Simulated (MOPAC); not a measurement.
# C9H20 (2,3,3,4-tetramethylpentane): PM6

What is the adiabatic ionisation energy of C9H20 (2,3,3,4-tetramethylpentane) at PM6? 

Program for the calculation: MOPAC 23.2.5.

20 further runs of the same task are left out: 4 that didn't finish, 16 set aside as unsound or not needed.

**What was measured.**

CRC Handbook of Chemistry and Physics quotes, for the gas at 298.15 K: heat of formation -56.4 kcal/mol.

The runs below are set against these values where they give the same quantity.

## 1. The system as given

The species is C9H20 (29 atoms), meant as a singlet with charge 0. SMILES: `CC(C)C(C)(C)C(C)C`. All atoms were displaced at random from a relaxed shape. The run starts from this shape.

Some bond lengths: C1–C2 1.556 Å, C2–C3 1.509 Å, C2–C4 1.573 Å, C4–C5 1.524 Å, C4–C6 1.530 Å, C4–C7 1.538 Å, C7–C8 1.541 Å, C7–C9 1.550 Å, C1–H10 1.075 Å, C1–H11 1.097 Å, C1–H12 1.049 Å, C2–H13 1.077 Å, C3–H14 1.097 Å, C3–H15 1.106 Å, C3–H16 1.100 Å, C5–H17 1.096 Å. Some angles: C1–C2–C3 106.7°, C1–C2–C4 112.7°, C3–C2–C4 114.6°, C2–C4–C5 111.3°, C2–C4–C6 107.0°, C2–C4–C7 110.5°, C5–C4–C6 107.1°, C5–C4–C7 109.0°, C6–C4–C7 111.9°, C4–C7–C8 113.7°.

## 2. A geometry optimisation at PM6

Contents of calc.mop:

```
GRADIENTS DISP CYCLES=300 GNORM=0.01 EF CHARGE=0 BONDS PM6 THREADS=1 AUX(PRECISION=6)
C9H20
CC(C)C(C)(C)C(C)C
C     -0.989751     0.138811    -2.073024
C     -0.594782     0.933799    -0.795122
C     -1.749266     1.854426    -0.483163
C     -0.164259    -0.002851     0.393053
C     -1.331238    -0.855562     0.877245
C      0.242199     0.906725     1.554754
C      0.985531    -0.928465    -0.040419
C      2.208316    -0.176345    -0.599949
C      1.489805    -1.863944     1.087435
H     -0.162769    -0.435970    -2.449492
H     -1.817630    -0.556951    -1.886555
H     -1.294977     0.799006    -2.828320
H      0.257079     1.539606    -1.052850
H     -1.901880     2.538437    -1.327448
H     -1.550638     2.470329     0.414261
H     -2.702800     1.325275    -0.340430
H     -2.244622    -0.265440     1.010225
H     -1.570177    -1.661910     0.139572
H     -1.139470    -1.313418     1.815362
H      0.725084     0.329573     2.354302
H     -0.614305     1.388610     1.975649
H      0.927143     1.693631     1.241187
H      0.622302    -1.556638    -0.828507
H      2.609167     0.509823     0.163904
H      1.978394     0.388506    -1.489958
H      2.981265    -0.890978    -0.852341
H      1.982115    -1.288483     1.844402
H      2.200072    -2.539035     0.667352
H      0.689177    -2.448953     1.529685
```

Run with:

```bash
mopac calc.mop
```

calc.out:

```text
MOPAC v23.2.5
PM6 CALCULATION RESULTS
[...]
 *  GNORM      - EXIT WHEN GRADIENT NORM DROPS BELOW 0.010
[...]
           Empirical Formula: C9 H20  =    29 atoms
      MOLECULAR POINT GROUP   :   C2
[...]
 CYCLE:     1 TIME:   0.012 TIME LEFT:  2.00D  GRAD.:   100.092 HEAT: -42.95787
[...]
 CYCLE:   137 TIME:   0.008 TIME LEFT:  2.00D  GRAD.:     0.010 HEAT: -48.80655
[...]
     SCF FIELD WAS ACHIEVED
[...]
                              SUM =        -48.80655 KCAL/MOL = FINAL HEAT OF FORMATION
          TOTAL ENERGY            =      -1375.75139 EV
          ELECTRONIC ENERGY       =      -8755.67469 EV
          CORE-CORE REPULSION     =       7379.92330 EV
          COSMO AREA              =        185.65 SQUARE ANGSTROMS
          COSMO VOLUME            =        205.96 CUBIC ANGSTROMS
          GRADIENT NORM           =          0.00993          =       0.00184 PER ATOM
          IONIZATION POTENTIAL    =         10.414006 EV
          HOMO LUMO ENERGIES (EV) =        -10.414  4.098
          NO. OF FILLED LEVELS    =         28
          MOLECULAR WEIGHT        =        128.2570         POINT GROUP:  C2
[...]
                             CARTESIAN COORDINATES
   1    C       -1.088327912     0.039980832    -2.032583128
   2    C       -0.609657676     0.888623176    -0.845710812
   3    C       -1.695502274     1.908546502    -0.477102977
   4    C       -0.167819780     0.008013049     0.375953682
   5    C       -1.340125964    -0.877341336     0.841230176
   6    C        0.256785347     0.923365961     1.540677064
   7    C        1.033571718    -0.903243562    -0.059106138
   8    C        2.256713107    -0.085012475    -0.497569853
   9    C        1.449259286    -1.895861519     1.034980043
  10    H       -0.369209066    -0.752093301    -2.276543486
  11    H       -2.049631793    -0.441377950    -1.824480402
  12    H       -1.218711398     0.655157247    -2.928566760
  13    H        0.295567927     1.461089147    -1.179343193
[...]
              NET ATOMIC CHARGES AND DIPOLE CONTRIBUTIONS
  ATOM NO.   TYPE          CHARGE      No. of ELECS.   s-Pop       p-Pop
    1          C          -0.492578        4.4926     1.08849     3.40409
    2          C          -0.038332        4.0383     1.09128     2.94706
    3          C          -0.486584        4.4866     1.08740     3.39918
    4          C           0.154393        3.8456     1.09348     2.75213
    5          C          -0.510165        4.5102     1.09158     3.41859
    6          C          -0.510117        4.5101     1.09158     3.41854
    7          C          -0.038376        4.0384     1.09126     2.94712
    8          C          -0.492533        4.4925     1.08848     3.40406
    9          C          -0.486582        4.4866     1.08739     3.39919
   10          H           0.148962        0.8510     0.85104
   11          H           0.150940        0.8491     0.84906
   12          H           0.144733        0.8553     0.85527
[...]
 DIPOLE           X         Y         Z       TOTAL
 POINT-CHG.     0.036    -0.002    -0.078     0.086
 HYBRID        -0.069     0.002     0.150     0.165
 SUM           -0.034     0.000     0.072     0.080
[...]
 * JOB ENDED NORMALLY *
[...]
```

It took 1.4 s on 1 thread of Arm Neoverse N1, shared host.

Steps, from the record of the run:

```
step  energy from the first frame kept (eV)  largest force (eV/Å)
   0                                 0.0000                1.5732
   6                                -0.2193                0.4009
  12                                -0.2326                0.1298
  18                                -0.2372                0.0966
  24                                -0.2403                0.0416
  30                                -0.2428                0.0447
  36                                -0.2459                0.0329
  42                                -0.2481                0.0236
  48                                -0.2486                0.0101
  54                                -0.2489                0.0123
  60                                -0.2496                0.0218
  66                                -0.2505                0.0250
  72                                -0.2511                0.0200
  78                                -0.2516                0.0107
  84                                -0.2524                0.0197
  90                                -0.2531                0.0145
  96                                -0.2535                0.0086
 102                                -0.2536                0.0069
 108                                -0.2536                0.0028
 114                                -0.2536                0.0015
 120                                -0.2536                0.0015
 126                                -0.2536                0.0004
 132                                -0.2536                0.0002
 136                                -0.2536                0.0002
```

After the run. Some bond lengths: C1–C2 1.536 Å, C2–C3 1.535 Å, C2–C4 1.569 Å, C4–C5 1.541 Å, C4–C6 1.541 Å, C4–C7 1.569 Å, C7–C8 1.536 Å, C7–C9 1.535 Å, C1–H10 1.097 Å, C1–H11 1.095 Å, C1–H12 1.095 Å, C2–H13 1.122 Å, C3–H14 1.095 Å, C3–H15 1.095 Å, C3–H16 1.096 Å, C5–H17 1.096 Å. Some angles: C1–C2–C3 109.4°, C1–C2–C4 112.3°, C3–C2–C4 112.7°, C2–C4–C5 110.1°, C2–C4–C6 109.4°, C2–C4–C7 109.0°, C5–C4–C6 108.8°, C5–C4–C7 109.4°, C6–C4–C7 110.1°, C4–C7–C8 112.3°.

## 3. The doublet cation: a geometry optimisation at PM6

Contents of job.mop:

```
CHARGE=1 DOUBLET DISP CYCLES=300 UHF GNORM=0.05 PM6 THREADS=1 AUX(PRECISION=6)
PM6 optimise

C     -1.088328 +1     0.039981 +1    -2.032583 +1
C     -0.609658 +1     0.888623 +1    -0.845711 +1
C     -1.695502 +1     1.908547 +1    -0.477103 +1
C     -0.167820 +1     0.008013 +1     0.375954 +1
C     -1.340126 +1    -0.877341 +1     0.841230 +1
C      0.256785 +1     0.923366 +1     1.540677 +1
C      1.033572 +1    -0.903244 +1    -0.059106 +1
C      2.256713 +1    -0.085012 +1    -0.497570 +1
C      1.449259 +1    -1.895862 +1     1.034980 +1
H     -0.369209 +1    -0.752093 +1    -2.276543 +1
H     -2.049632 +1    -0.441378 +1    -1.824480 +1
H     -1.218711 +1     0.655157 +1    -2.928567 +1
H      0.295568 +1     1.461089 +1    -1.179343 +1
H     -2.037719 +1     2.455933 +1    -1.361769 +1
H     -1.329045 +1     2.647952 +1     0.242041 +1
H     -2.571646 +1     1.421473 +1    -0.033756 +1
H     -2.250505 +1    -0.283284 +1     0.980328 +1
H     -1.569145 +1    -1.661456 +1     0.113541 +1
H     -1.121796 +1    -1.364684 +1     1.796488 +1
H      0.737683 +1     0.346494 +1     2.338783 +1
H     -0.602948 +1     1.435546 +1     1.983669 +1
H      0.967874 +1     1.688701 +1     1.215850 +1
H      0.686940 +1    -1.498587 +1    -0.944512 +1
H      2.729828 +1     0.421982 +1     0.349968 +1
H      1.983958 +1     0.683885 +1    -1.231292 +1
H      3.014353 +1    -0.727003 +1    -0.958090 +1
H      1.698148 +1    -1.382516 +1     1.970944 +1
H      2.331312 +1    -2.469545 +1     0.731313 +1
H      0.652949 +1    -2.614292 +1     1.253657 +1
```

Run with:

```bash
mopac job.mop
```

job.out:

```text
MOPAC v23.2.5
PM6 CALCULATION RESULTS
[...]
 *  GNORM      - EXIT WHEN GRADIENT NORM DROPS BELOW 0.050
[...]
           Empirical Formula: C9 H20  =    29 atoms
      MOLECULAR POINT GROUP   :   C2
[...]
 CYCLE:     1 TIME:   0.316 TIME LEFT:  2.00D  GRAD.:   165.059 HEAT:  179.6207
[...]
 CYCLE:   237 TIME:   0.012 TIME LEFT:  2.00D  GRAD.:     0.098 HEAT:  148.7224
[...]
     SCF FIELD WAS ACHIEVED
[...]
                              SUM =        148.72239 KCAL/MOL = FINAL HEAT OF FORMATION
          TOTAL ENERGY            =      -1367.18572 EV
          ELECTRONIC ENERGY       =      -8288.38743 EV
          CORE-CORE REPULSION     =       6921.20171 EV
          COSMO AREA              =        200.01 SQUARE ANGSTROMS
          COSMO VOLUME            =        219.84 CUBIC ANGSTROMS
          GRADIENT NORM           =          0.09798          =       0.01819 PER ATOM
          IONIZATION POTENTIAL    =         12.272387 EV
          ALPHA SOMO LUMO (EV)    =        -12.272 -5.922
          BETA  SOMO LUMO (EV)    =        -15.511 -5.917
          NO. OF ALPHA ELECTRONS  =         28
          NO. OF BETA  ELECTRONS  =         27
          MOLECULAR WEIGHT        =        128.2570         POINT GROUP:  C1
[...]
                             CARTESIAN COORDINATES
   1    C       -1.096309132     0.090912245    -2.269855002
   2    C       -1.011308820     1.298102833    -1.432747879
   3    C       -2.216901097     1.981929411    -0.945030519
   4    C        0.168600588    -0.229645733     1.064498786
   5    C       -1.172553554    -0.769722451     1.198006314
   6    C        0.526171864     0.959150602     1.817274157
   7    C        1.138063304    -0.894678157     0.146981803
   8    C        2.435109989    -0.125802343    -0.075635074
   9    C        1.417930819    -2.317505084     0.651676949
  10    H       -0.278973142    -0.627031179    -2.075897177
  11    H       -2.053059649    -0.443323484    -2.184842918
  12    H       -1.010527889     0.367690728    -3.341160501
  13    H       -0.057016027     1.787270187    -1.324523673
[...]
              NET ATOMIC CHARGES AND DIPOLE CONTRIBUTIONS
  ATOM NO.   TYPE          CHARGE      No. of ELECS.   s-Pop       p-Pop
    1          C          -0.482738        4.4827     1.07918     3.40356
    2          C          -0.156574        4.1566     1.12339     3.03318
    3          C          -0.490269        4.4903     1.07689     3.41338
    4          C           0.672080        3.3279     1.17186     2.15606
    5          C          -0.680250        4.6803     1.10322     3.57703
    6          C          -0.669368        4.6694     1.10097     3.56840
    7          C          -0.195712        4.1957     1.10140     3.09431
    8          C          -0.476335        4.4763     1.08489     3.39145
    9          C          -0.459764        4.4598     1.08675     3.37302
   10          H           0.140453        0.8595     0.85955
   11          H           0.168352        0.8316     0.83165
   12          H           0.194952        0.8050     0.80505
[...]
 DIPOLE           X         Y         Z       TOTAL
 POINT-CHG.     0.601    -1.058     3.675     3.871
 HYBRID        -0.242     0.254    -0.101     0.365
 SUM            0.359    -0.804     3.574     3.681
[...]
                    (S**2)  =    0.754329
[...]
 * JOB ENDED NORMALLY *
[...]
```

Run time: 3.6 s. Hardware: 1 thread of Arm Neoverse N1, shared host.

Step by step:

| step | energy from the first frame kept (eV) | largest force (eV/Å) |
| --- | --- | --- |
| 0 | 0.0000 | 4.4766 |
| 10 | -1.1078 | 0.5897 |
| 20 | -1.1911 | 0.2736 |
| 30 | -1.2537 | 0.2140 |
| 40 | -1.2816 | 0.0802 |
| 50 | -1.2951 | 0.0698 |
| 60 | -1.3185 | 0.0556 |
| 70 | -1.3268 | 0.0212 |
| 80 | -1.3299 | 0.0173 |
| 90 | -1.3310 | 0.0138 |
| 100 | -1.3322 | 0.0159 |
| 110 | -1.3326 | 0.0058 |
| 120 | -1.3331 | 0.0137 |
| 130 | -1.3343 | 0.0147 |
| 140 | -1.3360 | 0.0116 |
| 150 | -1.3373 | 0.0147 |
| 160 | -1.3380 | 0.0232 |
| 170 | -1.3392 | 0.0069 |
| 180 | -1.3395 | 0.0124 |
| 190 | -1.3398 | 0.0164 |
| 200 | -1.3398 | 0.0162 |
| 210 | -1.3398 | 0.0038 |
| 220 | -1.3399 | 0.0044 |
| 230 | -1.3398 | 0.0034 |
| 236 | -1.3399 | 0.0021 |

After the run. Some bond lengths: C1–C2 1.471 Å, C2–C3 1.469 Å, C4–C5 1.452 Å, C4–C6 1.452 Å, C4–C7 1.491 Å, C7–C8 1.524 Å, C7–C9 1.535 Å, C1–H10 1.105 Å, C1–H11 1.099 Å, C1–H12 1.110 Å, C2–H13 1.078 Å, C3–H14 1.111 Å, C3–H15 1.097 Å, C3–H16 1.099 Å, C5–H17 1.127 Å, C5–H18 1.108 Å. Some angles: C1–C2–C3 121.5°, C5–C4–C6 119.0°, C5–C4–C7 119.4°, C6–C4–C7 121.6°, C4–C7–C8 114.7°, C4–C7–C9 109.2°, C8–C7–C9 111.1°, C1–C2–H13 118.7°, C3–C2–H13 118.8°, C2–C1–H10 113.0°.

## 4. What came out

Level: PM6.

| quantity | value |
| --- | --- |
| run 1, PM6: total energy at the end | -50.55793 Eh |
| run 1, PM6: dipole moment | 0.08 D |
| run 1, PM6: HOMO energy | -10.41 eV |
| run 1, PM6: LUMO energy | 4.10 eV |
| run 1, PM6: HOMO–LUMO gap | 14.51 eV |
| run 1, PM6: heat of formation | -48.8 kcal/mol |
| doublet cation: total energy at the end | -50.24315 Eh |
| doublet cation: HOMO energy (over α and β) | -12.27 eV |
| doublet cation: LUMO energy (over α and β) | -5.92 eV |
| doublet cation: heat of formation | 148.7 kcal/mol |
| doublet cation: ⟨S²⟩ | 0.754 |
| adiabatic ionisation energy (to the doublet cation, no zero-point term) | 8.566 eV |

**Reading.** The adiabatic ionisation energy (to the doublet cation, no zero-point term) is 8.57 eV (198 kcal/mol). The second species lost a bond as it relaxed, so this leads to another structure. The optimisation (run 1, PM6) took 136 steps and changed the energy by -0.254 eV. The measured heat of formation at 298 K is -56.4 kcal/mol (CRC Handbook of Chemistry and Physics); the method is off by +7.6 kcal/mol. The optimisation (doublet cation) took 236 steps and changed the energy by -1.340 eV. Bonds broke or formed on the way.
